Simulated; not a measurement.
# C₇H₉N: single points with varied inputs

How do the results and run time of C₇H₉N respond when the settings are drawn wide?

Computed with an electronic-structure code, Gaussian basis. Level: the settings change from run to run.

## Step 1: The geometry

The structure was relaxed beforehand with PBE0-D4 in a triple-zeta def2 set.

17 atoms, charge 0, spin multiplicity 1.

Atoms are counted from 1 here; the program's logs count them from 0.

Bond lengths: N1–C2 1.459 Å, N1–H9 1.014 Å, N1–H10 1.014 Å, C2–C3 1.506 Å, C2–H11 1.094 Å, C2–H12 1.094 Å, C3–C4 1.392 Å, C3–C8 1.392 Å, C4–C5 1.386 Å, C4–H13 1.086 Å, C5–C6 1.387 Å, C5–H14 1.084 Å, C6–C7 1.387 Å, C6–H15 1.084 Å, C7–C8 1.386 Å, C7–H16 1.084 Å, C8–H17 1.086 Å. Angles: C2–N1–H9 109.7°, C2–N1–H10 109.7°, H9–N1–H10 106.1°, N1–C2–C3 114.9°, N1–C2–H11 107.8°, N1–C2–H12 107.8°, C3–C2–H11 109.6°, C3–C2–H12 109.7°, H11–C2–H12 106.6°, C2–C3–C4 120.8°, C2–C3–C8 120.7°, C4–C3–C8 118.4°, C3–C4–C5 120.9°, C3–C4–H13 119.3°, C5–C4–H13 119.7°, C4–C5–C6 120.1°, C4–C5–H14 119.9°, C6–C5–H14 120.0° and more.

Geometry (Å):

```xyz
17

N     2.67171    0.06570    0.57798
C     1.67734   -0.93538    0.20681
C     0.28504   -0.40035   -0.00140
C    -0.12413    0.05199   -1.25224
C    -1.38159    0.60750   -1.43253
C    -2.25356    0.71596   -0.35921
C    -1.86143    0.26100    0.89129
C    -0.60280   -0.29352    1.06510
H     2.38611    0.53202    1.43150
H     2.71516    0.78543   -0.13450
H     2.02220   -1.42775   -0.70690
H     1.66431   -1.70057    0.98824
H     0.55157   -0.03775   -2.09783
H    -1.68493    0.95123   -2.41514
H    -3.23834    1.14689   -0.49831
H    -2.54155    0.33266    1.73271
H    -0.30421   -0.65555    2.04463
```

## Step 2: B97/def2-mTZVP

Set apart from the defaults: high accuracy.

in.yaml reads:

```yaml
crystal:
  periodic: [false, false, false]
  atoms:
    - {symbol: N, position_ang: [2.671709, 0.065695, 0.577984]}
    - {symbol: C, position_ang: [1.677341, -0.935376, 0.206814]}
    - {symbol: C, position_ang: [0.285040, -0.400349, -0.001399]}
    - {symbol: C, position_ang: [-0.124134, 0.051993, -1.252236]}
    - {symbol: C, position_ang: [-1.381593, 0.607501, -1.432534]}
    - {symbol: C, position_ang: [-2.253556, 0.715965, -0.359212]}
    - {symbol: C, position_ang: [-1.861428, 0.260997, 0.891287]}
    - {symbol: C, position_ang: [-0.602799, -0.293515, 1.065096]}
    - {symbol: H, position_ang: [2.386112, 0.532016, 1.431502]}
    - {symbol: H, position_ang: [2.715159, 0.785425, -0.134504]}
    - {symbol: H, position_ang: [2.022199, -1.427753, -0.706899]}
    - {symbol: H, position_ang: [1.664313, -1.700566, 0.988237]}
    - {symbol: H, position_ang: [0.551566, -0.037755, -2.097830]}
    - {symbol: H, position_ang: [-1.684931, 0.951232, -2.415140]}
    - {symbol: H, position_ang: [-3.238344, 1.146887, -0.498307]}
    - {symbol: H, position_ang: [-2.541545, 0.332656, 1.732707]}
    - {symbol: H, position_ang: [-0.304210, -0.655554, 2.044634]}
basis:
  gaussian: {orbitals: def2-mTZVP}
hamiltonian: {xc: {name: B97}}
accuracy: high
```

Launch:

```bash
dft run in.yaml --threads 2 --pin off --events-out ev --progress --plain --max-ram 32768MiB --backend cpu
```

Log:

```text
Functional definition: B97
  name "B97"
  cite "Becke, J. Chem. Phys. 107, 8554 (1997) doi:10.1063/1.475007"
  parameter cx = 0.1943
  parameter cx0 = 0.8094
  parameter cx1 = 0.5073
  parameter cx2 = 0.7481
  parameter css0 = 0.1737
  parameter css1 = 2.3487
  parameter css2 = -2.4868
  parameter cos0 = 0.9454
  parameter cos1 = 0.7471
  parameter cos2 = -4.5961
  exchange = spin_sum(e_x_unif_s*poly(b97_u_x, cx0, cx1, cx2)) + cx*exact_x
  correlation = spin_sum(e_c_pw_same_spin*poly(b97_u_same, css0, css1, css2))
      + integral(e_c_pw_opposite_spin*poly(b97_u_opposite, cos0, cos1, cos2))
3894 factors; integrals over basis functions are off by at most 2.2e-8 eV
mean field evaluation 1: about -8880.3319 eV, gradient 7.9e1 eV
mean field evaluation 2: about -8872.6414 eV, gradient 9.7e1 eV
mean field evaluation 4: about -8894.6997 eV, gradient 5.7e0 eV
mean field evaluation 8: about -8895.0558 eV, gradient 5.8e-1 eV
mean field evaluation 16: about -8895.0567 eV, gradient 2.1e-4 eV
mean field -8895.05667668 eV, -326.8873035819 hartree, gradient 3.6e-8 eV, S^2 0.000000; 0 other end points of the search recorded, 0 dependent functions left out
reference -8895.05667954 eV, -326.8873036871 hartree; 29, 29 occupied and 150, 150 virtual orbitals, 3894 factors
Total energy: -8895.05667954 eV, -326.8873036871 hartree
```

Run time: 34 s. Hardware: 2 threads of AMD EPYC 7R13, shared host; peak memory 1.4 GiB.

## Step 3: LC-wPBE/def2-SVPD

Set apart from the defaults: multiplicity 3, restricted open-shell orbitals.

Edit in.yaml of step 2 so:

```diff
@@ -21,4 +21,5 @@
 basis:
-  gaussian: {orbitals: def2-mTZVP}
-hamiltonian: {xc: {name: B97}}
-accuracy: high
+  gaussian: {orbitals: def2-SVPD}
+magnetization: {spin_polarized: false, initial_magnetization: 2}
+hamiltonian: {xc: {name: LC-wPBE}}
+output: {forces: true}
```

The command is unchanged.

Log:

```text
Functional definition: LC-wPBE
  name "LC-wPBE"
  cite "Vydrov & Scuseria, J. Chem. Phys. 125, 234109 (2006) doi:10.1063/1.2409292"
  cite "Heyd & Scuseria, J. Chem. Phys. 120, 7274 (2004) doi:10.1063/1.1668634"
  cite "Ernzerhof & Perdew, J. Chem. Phys. 109, 3313 (1998) doi:10.1063/1.476928"
  cite "Perdew, Burke & Ernzerhof, Phys. Rev. Lett. 77, 3865 (1996) doi:10.1103/PhysRevLett.77.3865"
  parent pbe
  parameter omega = 0.4/bohr
  exchange = pbe_x_sr(omega) + exact_x_lr(omega)
  correlation = pbe_c
1934 factors; their error is unknown
890 factors; integrals over basis functions are off by at most 1.2e-5 eV
mean field evaluation 1: about -8874.3995 eV, gradient 4.0e1 eV
mean field evaluation 2: about -8877.1186 eV, gradient 2.7e1 eV
mean field evaluation 4: about -8879.3238 eV, gradient 3.8e0 eV
mean field evaluation 8: about -8879.4029 eV, gradient 3.0e-1 eV
mean field evaluation 16: about -8879.2589 eV, gradient 2.6e-3 eV
mean field evaluation 32: about -8878.7692 eV, gradient 5.1e0 eV
mean field -8879.25889930 eV, -326.3067459713 hartree, gradient 2.9e-5 eV, S^2 2.000000; 4 other end points of the search recorded, 0 dependent functions left out
the calculation of the forces begins
reference -8879.25889931 eV, -326.3067459717 hartree; 30, 28 occupied and 202, 204 virtual orbitals, 1934 factors
Total energy: -8879.25889931 eV, -326.3067459717 hartree
Atom 0 at     2.671709     0.065695     0.577984 Å, force    -0.129189     0.105618    -0.008611 eV/Å
Atom 1 at     1.677341    -0.935376     0.206814 Å, force    -0.423923     0.080256    -0.080647 eV/Å
Atom 2 at     0.285040    -0.400349    -0.001399 Å, force     3.607491    -1.623944     0.489679 eV/Å
Atom 3 at    -0.124134     0.051993    -1.252236 Å, force    -3.211003     2.163854    -3.529480 eV/Å
Atom 4 at    -1.381593     0.607501    -1.432534 Å, force     4.420681    -1.243660    -2.354179 eV/Å
Atom 5 at    -2.253556     0.715965    -0.359212 Å, force    -3.124812     1.377139    -0.418436 eV/Å
Atom 6 at    -1.861428     0.260997     0.891287 Å, force     3.213042    -2.096569     3.410414 eV/Å
Atom 7 at    -0.602799    -0.293515     1.065096 Å, force    -4.443706     1.268165     2.471323 eV/Å
Atom 8 at     2.386112     0.532016     1.431502 Å, force     0.073529     0.054373     0.128331 eV/Å
Atom 9 at     2.715159     0.785425    -0.134504 Å, force     0.113347     0.085040    -0.065570 eV/Å
Atom 10 at     2.022199    -1.427753    -0.706899 Å, force     0.092900    -0.096983    -0.158964 eV/Å
Atom 11 at     1.664313    -1.700566     0.988237 Å, force     0.028129    -0.147229     0.149754 eV/Å
Atom 12 at     0.551566    -0.037755    -2.097830 Å, force     0.072547     0.018518    -0.220397 eV/Å
Atom 13 at    -1.684931     0.951232    -2.415140 Å, force     0.004040     0.041717    -0.243244 eV/Å
Atom 14 at    -3.238344     1.146887    -0.498307 Å, force    -0.179740     0.090213    -0.023284 eV/Å
Atom 15 at    -2.541545     0.332656     1.732707 Å, force    -0.093738    -0.028410     0.226803 eV/Å
Atom 16 at    -0.304210    -0.655554     2.044634 Å, force    -0.019593    -0.048096     0.226506 eV/Å
Dipole moment:    -0.211365     0.130598    -0.023325 e Å
```

Wall time 31 s (2 threads of AMD EPYC 7R13, shared host); peak memory 1.3 GiB.

Largest force 5.240 eV/Å, dipole 1.20 D.

## Step 4: RPBE/STO-3G

This run has D4 dispersion, the search for lower states set to off.

Edit in.yaml of step 3 so:

```diff
@@ -21,5 +21,4 @@
 basis:
-  gaussian: {orbitals: def2-SVPD}
-magnetization: {spin_polarized: false, initial_magnetization: 2}
-hamiltonian: {xc: {name: LC-wPBE}}
-output: {forces: true}
+  gaussian: {orbitals: STO-3G}
+hamiltonian: {xc: {name: RPBE}, dispersion: d4}
+scf: {lower_state_search: off}
```

Launched as before.

Log:

```text
Functional definition: RPBE
  name "RPBE"
  cite "Hammer, Hansen & Nørskov, Phys. Rev. B 59, 7413 (1999) doi:10.1103/PhysRevB.59.7413"
  cite "Perdew, Burke & Ernzerhof, Phys. Rev. Lett. 77, 3865 (1996) doi:10.1103/PhysRevLett.77.3865"
  parameter kappa = 0.804
  parameter beta = 0.06672455060314922
  exchange = rpbe_x(kappa = kappa, mu = beta*pi^2/3)
  correlation = pbe_c(beta = beta)
these checks for a lower state are left out or cut short: stability, starts, cluster_reference, orbital_swaps, neighbouring_geometries, increment
695 factors; integrals over basis functions are off by at most 4.1e-5 eV
mean field evaluation 1: about -8786.8075 eV, gradient 1.3e1 eV
mean field evaluation 2: about -8786.3466 eV, gradient 1.8e1 eV
mean field evaluation 4: about -8787.3058 eV, gradient 1.6e0 eV
mean field evaluation 8: about -8787.0622 eV, gradient 7.1e-2 eV
mean field evaluation 16: about -8787.0622 eV, gradient 5.0e-6 eV
mean field -8787.06222169 eV, -322.9185805626 hartree, gradient 5.5e-6 eV, S^2 0.000000; 0 other end points of the search recorded, 0 dependent functions left out
reference -8787.06225190 eV, -322.9185816725 hartree; 29, 29 occupied and 20, 20 virtual orbitals, 695 factors
Total energy: -8788.75223781 eV, -322.9806875092 hartree
Checks for a lower state left out: stability, starts, cluster_reference, orbital_swaps, neighbouring_geometries, increment
```

Run time: 0.7 s. Hardware: 2 threads of AMD EPYC 7R13, shared host.

## Step 5: HSE06/cc-pVTZ

Set apart from the defaults: charge +1, multiplicity 2, restricted open-shell orbitals, density fitting with cc-pVTZ-jkfit, D3(BJ) with three-body dispersion.

Edit in.yaml of step 4 so:

```diff
@@ -21,4 +21,6 @@
 basis:
-  gaussian: {orbitals: STO-3G}
-hamiltonian: {xc: {name: RPBE}, dispersion: d4}
-scf: {lower_state_search: off}
+  gaussian: {orbitals: cc-pVTZ, fitting: {mean_field: cc-pVTZ-jkfit}}
+total_charge: 1
+magnetization: {spin_polarized: false, initial_magnetization: 1}
+hamiltonian: {xc: {name: HSE06}, dispersion: d3bjatm}
+output: {forces: true}
```

Launch:

```bash
dft run in.yaml --threads 2 --pin off --events-out ev --progress --plain --max-ram 32768MiB --backend cuda --devices 0, --max-vram 18GiB
```

Log:

```text
Functional definition: HSE06
  name "HSE06"
  cite "Heyd, Scuseria & Ernzerhof, J. Chem. Phys. 118, 8207 (2003) doi:10.1063/1.1564060"
  cite "Krukau, Vydrov, Izmaylov & Scuseria, J. Chem. Phys. 125, 224106 (2006) doi:10.1063/1.2404663"
  cite "Heyd & Scuseria, J. Chem. Phys. 120, 7274 (2004) doi:10.1063/1.1668634"
  cite "Ernzerhof & Perdew, J. Chem. Phys. 109, 3313 (1998) doi:10.1063/1.476928"
  cite "Perdew, Burke & Ernzerhof, Phys. Rev. Lett. 77, 3865 (1996) doi:10.1103/PhysRevLett.77.3865"
  parent pbe
  parameter a = 0.25
  parameter omega = 0.11/bohr
  # The whole range is PBE's own exchange, as in plane waves. The composition of these papers is wPBEh.
  exchange = pbe_x - a*pbe_x_sr(omega) + a*exact_x_sr(omega)
  correlation = pbe_c
902 factors; integrals over basis functions are off by at most 6.9e-1 eV
902 factors; integrals over basis functions are off by at most 1.8e-7 eV
mean field evaluation 1: about -8862.7523 eV, gradient 8.1e1 eV
mean field evaluation 2: about -8862.7473 eV, gradient 8.1e1 eV
mean field evaluation 4: about -8873.9570 eV, gradient 4.0e1 eV
mean field evaluation 8: about -8878.9192 eV, gradient 2.1e0 eV
mean field evaluation 16: about -8878.9346 eV, gradient 4.8e-2 eV
mean field evaluation 32: about -8878.8112 eV, gradient 3.9e0 eV
mean field -8878.93465915 eV, -326.2948303657 hartree, gradient 1.2e-5 eV, S^2 0.750000; 5 other end points of the search recorded, 0 dependent functions left out
the calculation of the forces begins
reference -8878.93470422 eV, -326.2948320220 hartree; 29, 28 occupied and 337, 338 virtual orbitals, 902 factors
Total energy: -8879.23146634 eV, -326.3057378289 hartree
Atom 0 at     2.671709     0.065695     0.577984 Å, force    -2.131110     0.815204    -0.319563 eV/Å
Atom 1 at     1.677341    -0.935376     0.206814 Å, force     0.267229    -2.082512    -0.271625 eV/Å
Atom 2 at     0.285040    -0.400349    -0.001399 Å, force     1.018316     0.402245     0.264973 eV/Å
Atom 3 at    -0.124134     0.051993    -1.252236 Å, force    -0.418606     0.806934    -1.139996 eV/Å
Atom 4 at    -1.381593     0.607501    -1.432534 Å, force     0.860505    -0.384491    -0.740801 eV/Å
Atom 5 at    -2.253556     0.715965    -0.359212 Å, force    -0.345044     0.154420    -0.029469 eV/Å
Atom 6 at    -1.861428     0.260997     0.891287 Å, force     0.510629    -0.616873     0.862305 eV/Å
Atom 7 at    -0.602799    -0.293515     1.065096 Å, force    -0.878707     0.476821     1.069908 eV/Å
Atom 8 at     2.386112     0.532016     1.431502 Å, force     0.459965     0.037430     0.489323 eV/Å
Atom 9 at     2.715159     0.785425    -0.134504 Å, force     0.606411     0.155155    -0.232859 eV/Å
Atom 10 at     2.022199    -1.427753    -0.706899 Å, force     0.000130     0.064875     0.103297 eV/Å
Atom 11 at     1.664313    -1.700566     0.988237 Å, force     0.037122     0.093532    -0.069837 eV/Å
Atom 12 at     0.551566    -0.037755    -2.097830 Å, force    -0.054153     0.070611     0.027825 eV/Å
Atom 13 at    -1.684931     0.951232    -2.415140 Å, force     0.024764    -0.076868     0.036594 eV/Å
Atom 14 at    -3.238344     1.146887    -0.498307 Å, force     0.043874     0.069189     0.019590 eV/Å
Atom 15 at    -2.541545     0.332656     1.732707 Å, force     0.041883    -0.063658    -0.044447 eV/Å
Atom 16 at    -0.304210    -0.655554     2.044634 Å, force    -0.043210     0.077986    -0.025216 eV/Å
Dipole moment:     0.221718     0.202122     0.079261 e Å
```

It took 18 s on 1 × H100 (card shared with other runs) with 2 threads of AMD EPYC 7R13, shared host.

Largest force 2.304 eV/Å.

## Step 6: r2SCAN/6-31++G**

Options: charge +1, multiplicity 2, high accuracy.

Edit in.yaml of step 5 so:

```diff
@@ -21,6 +21,6 @@
 basis:
-  gaussian: {orbitals: cc-pVTZ, fitting: {mean_field: cc-pVTZ-jkfit}}
+  gaussian: {orbitals: "6-31++G**"}
 total_charge: 1
-magnetization: {spin_polarized: false, initial_magnetization: 1}
-hamiltonian: {xc: {name: HSE06}, dispersion: d3bjatm}
-output: {forces: true}
+magnetization: {spin_polarized: true, initial_magnetization: 1}
+hamiltonian: {xc: {name: r2SCAN}}
+accuracy: high
```

Launch:

```bash
dft run in.yaml --threads 2 --pin off --events-out ev --progress --plain --max-ram 32768MiB --backend cpu
```

Log:

```text
Functional definition: r2SCAN
  name "r2SCAN"
  cite "Furness, Kaplan, Ning, Perdew & Sun, J. Phys. Chem. Lett. 11, 8208 (2020) doi:10.1021/acs.jpclett.0c02405"
  cite "Furness, Kaplan, Ning, Perdew & Sun, J. Phys. Chem. Lett. 11, 9248 (2020) doi:10.1021/acs.jpclett.0c03077"
  parent r2scan
  parameter k0 = 0.174
  parameter k1 = 0.065
  parameter a1 = 4.9479
  exchange = r2scan_x(k0 = k0, k1 = k1, a1 = a1)
  correlation = r2scan_c
4533 factors; integrals over basis functions are off by at most 8.4e-9 eV
mean field evaluation 1: about -8858.9305 eV, gradient 6.6e1 eV
mean field evaluation 2: about -8817.0783 eV, gradient 1.1e2 eV
mean field evaluation 4: about -8877.2756 eV, gradient 3.0e1 eV
mean field evaluation 8: about -8882.4096 eV, gradient 3.2e0 eV
mean field evaluation 16: about -8882.4758 eV, gradient 1.4e-2 eV
mean field evaluation 32: about -8882.4758 eV, gradient 7.9e-6 eV
mean field evaluation 64: about -8881.8703 eV, gradient 5.6e-1 eV
mean field -8882.47581206 eV, -326.4249653350 hartree, gradient 2.7e-8 eV, S^2 0.761255; 4 other end points of the search recorded, 0 dependent functions left out
reference -8882.47582952 eV, -326.4249659765 hartree; 29, 28 occupied and 177, 178 virtual orbitals, 4533 factors
Total energy: -8882.47582952 eV, -326.4249659765 hartree
```

Run time: 3.8 min. Hardware: 2 threads of AMD EPYC 7R13, shared host; peak memory 1.9 GiB.

⟨S²⟩ 0.761.

## Step 7: B97/def2-TZVPP

Set apart from the defaults: multiplicity 3, the search for lower states set to off.

Edit in.yaml of step 6 so:

```diff
@@ -21,6 +21,6 @@
 basis:
-  gaussian: {orbitals: "6-31++G**"}
-total_charge: 1
-magnetization: {spin_polarized: true, initial_magnetization: 1}
-hamiltonian: {xc: {name: r2SCAN}}
-accuracy: high
+  gaussian: {orbitals: def2-TZVPP}
+magnetization: {spin_polarized: true, initial_magnetization: 2}
+hamiltonian: {xc: {name: B97}}
+scf: {lower_state_search: off}
+output: {forces: true}
```

Launch:

```bash
dft run in.yaml --threads 2 --pin off --events-out ev --progress --plain --max-ram 32768MiB --backend cuda --devices 0, --max-vram 18GiB
```

Log:

```text
Functional definition: B97
  name "B97"
  cite "Becke, J. Chem. Phys. 107, 8554 (1997) doi:10.1063/1.475007"
  parameter cx = 0.1943
  parameter cx0 = 0.8094
  parameter cx1 = 0.5073
  parameter cx2 = 0.7481
  parameter css0 = 0.1737
  parameter css1 = 2.3487
  parameter css2 = -2.4868
  parameter cos0 = 0.9454
  parameter cos1 = 0.7471
  parameter cos2 = -4.5961
  exchange = spin_sum(e_x_unif_s*poly(b97_u_x, cx0, cx1, cx2)) + cx*exact_x
  correlation = spin_sum(e_c_pw_same_spin*poly(b97_u_same, css0, css1, css2))
      + integral(e_c_pw_opposite_spin*poly(b97_u_opposite, cos0, cos1, cos2))
these checks for a lower state are left out or cut short: stability, starts, cluster_reference, orbital_swaps, neighbouring_geometries, increment
1946 factors; their error is unknown
mean field evaluation 1: about -8876.3497 eV, gradient 5.5e1 eV
mean field evaluation 2: about -8855.0672 eV, gradient 7.9e1 eV
mean field evaluation 4: about -8890.7024 eV, gradient 1.4e1 eV
mean field evaluation 8: about -8891.6095 eV, gradient 8.0e-1 eV
mean field evaluation 16: about -8891.5938 eV, gradient 2.3e-2 eV
mean field -8891.61469313 eV, -326.7608130195 hartree, gradient 2.4e-6 eV, S^2 2.034053; 0 other end points of the search recorded, 0 dependent functions left out
the calculation of the forces begins
reference -8891.61472435 eV, -326.7608141670 hartree; 30, 28 occupied and 344, 346 virtual orbitals, 1946 factors
Total energy: -8891.61472435 eV, -326.7608141670 hartree
Atom 0 at     2.671709     0.065695     0.577984 Å, force     0.171275     0.476758     0.237030 eV/Å
Atom 1 at     1.677341    -0.935376     0.206814 Å, force    -0.686967    -0.790052    -0.399174 eV/Å
Atom 2 at     0.285040    -0.400349    -0.001399 Å, force     3.554169    -0.710136    -2.823703 eV/Å
Atom 3 at    -0.124134     0.051993    -1.252236 Å, force    -0.819359     0.700918    -1.170340 eV/Å
Atom 4 at    -1.381593     0.607501    -1.432534 Å, force     3.455474    -0.609156    -3.652047 eV/Å
Atom 5 at    -2.253556     0.715965    -0.359212 Å, force    -3.107133     0.612552     2.892201 eV/Å
Atom 6 at    -1.861428     0.260997     0.891287 Å, force     0.410753    -0.469452     0.838537 eV/Å
Atom 7 at    -0.602799    -0.293515     1.065096 Å, force    -3.216047     0.635385     3.870099 eV/Å
Atom 8 at     2.386112     0.532016     1.431502 Å, force     0.075670     0.085382     0.146314 eV/Å
Atom 9 at     2.715159     0.785425    -0.134504 Å, force     0.040031     0.085730    -0.064083 eV/Å
Atom 10 at     2.022199    -1.427753    -0.706899 Å, force     0.067728     0.019282    -0.013092 eV/Å
Atom 11 at     1.664313    -1.700566     0.988237 Å, force     0.071232    -0.044455     0.078344 eV/Å
Atom 12 at     0.551566    -0.037755    -2.097830 Å, force    -0.021150     0.021842    -0.022196 eV/Å
Atom 13 at    -1.684931     0.951232    -2.415140 Å, force     0.058465    -0.064991    -0.022785 eV/Å
Atom 14 at    -3.238344     1.146887    -0.498307 Å, force     0.006953     0.025623     0.070047 eV/Å
Atom 15 at    -2.541545     0.332656     1.732707 Å, force     0.009427    -0.016976     0.010732 eV/Å
Atom 16 at    -0.304210    -0.655554     2.044634 Å, force    -0.070522     0.041745     0.024116 eV/Å
Dipole moment:    -0.039130     0.129932     0.020081 e Å
Checks for a lower state left out: stability, starts, cluster_reference, orbital_swaps, neighbouring_geometries, increment
```

It took 13 s on 1 × H100 (card shared with other runs) with 2 threads of AMD EPYC 7R13, shared host; peak host memory 1 GiB.

Largest force 5.072 eV/Å, dipole 0.66 D, ⟨S²⟩ 2.034.

(Continued in part 2 of 2.)
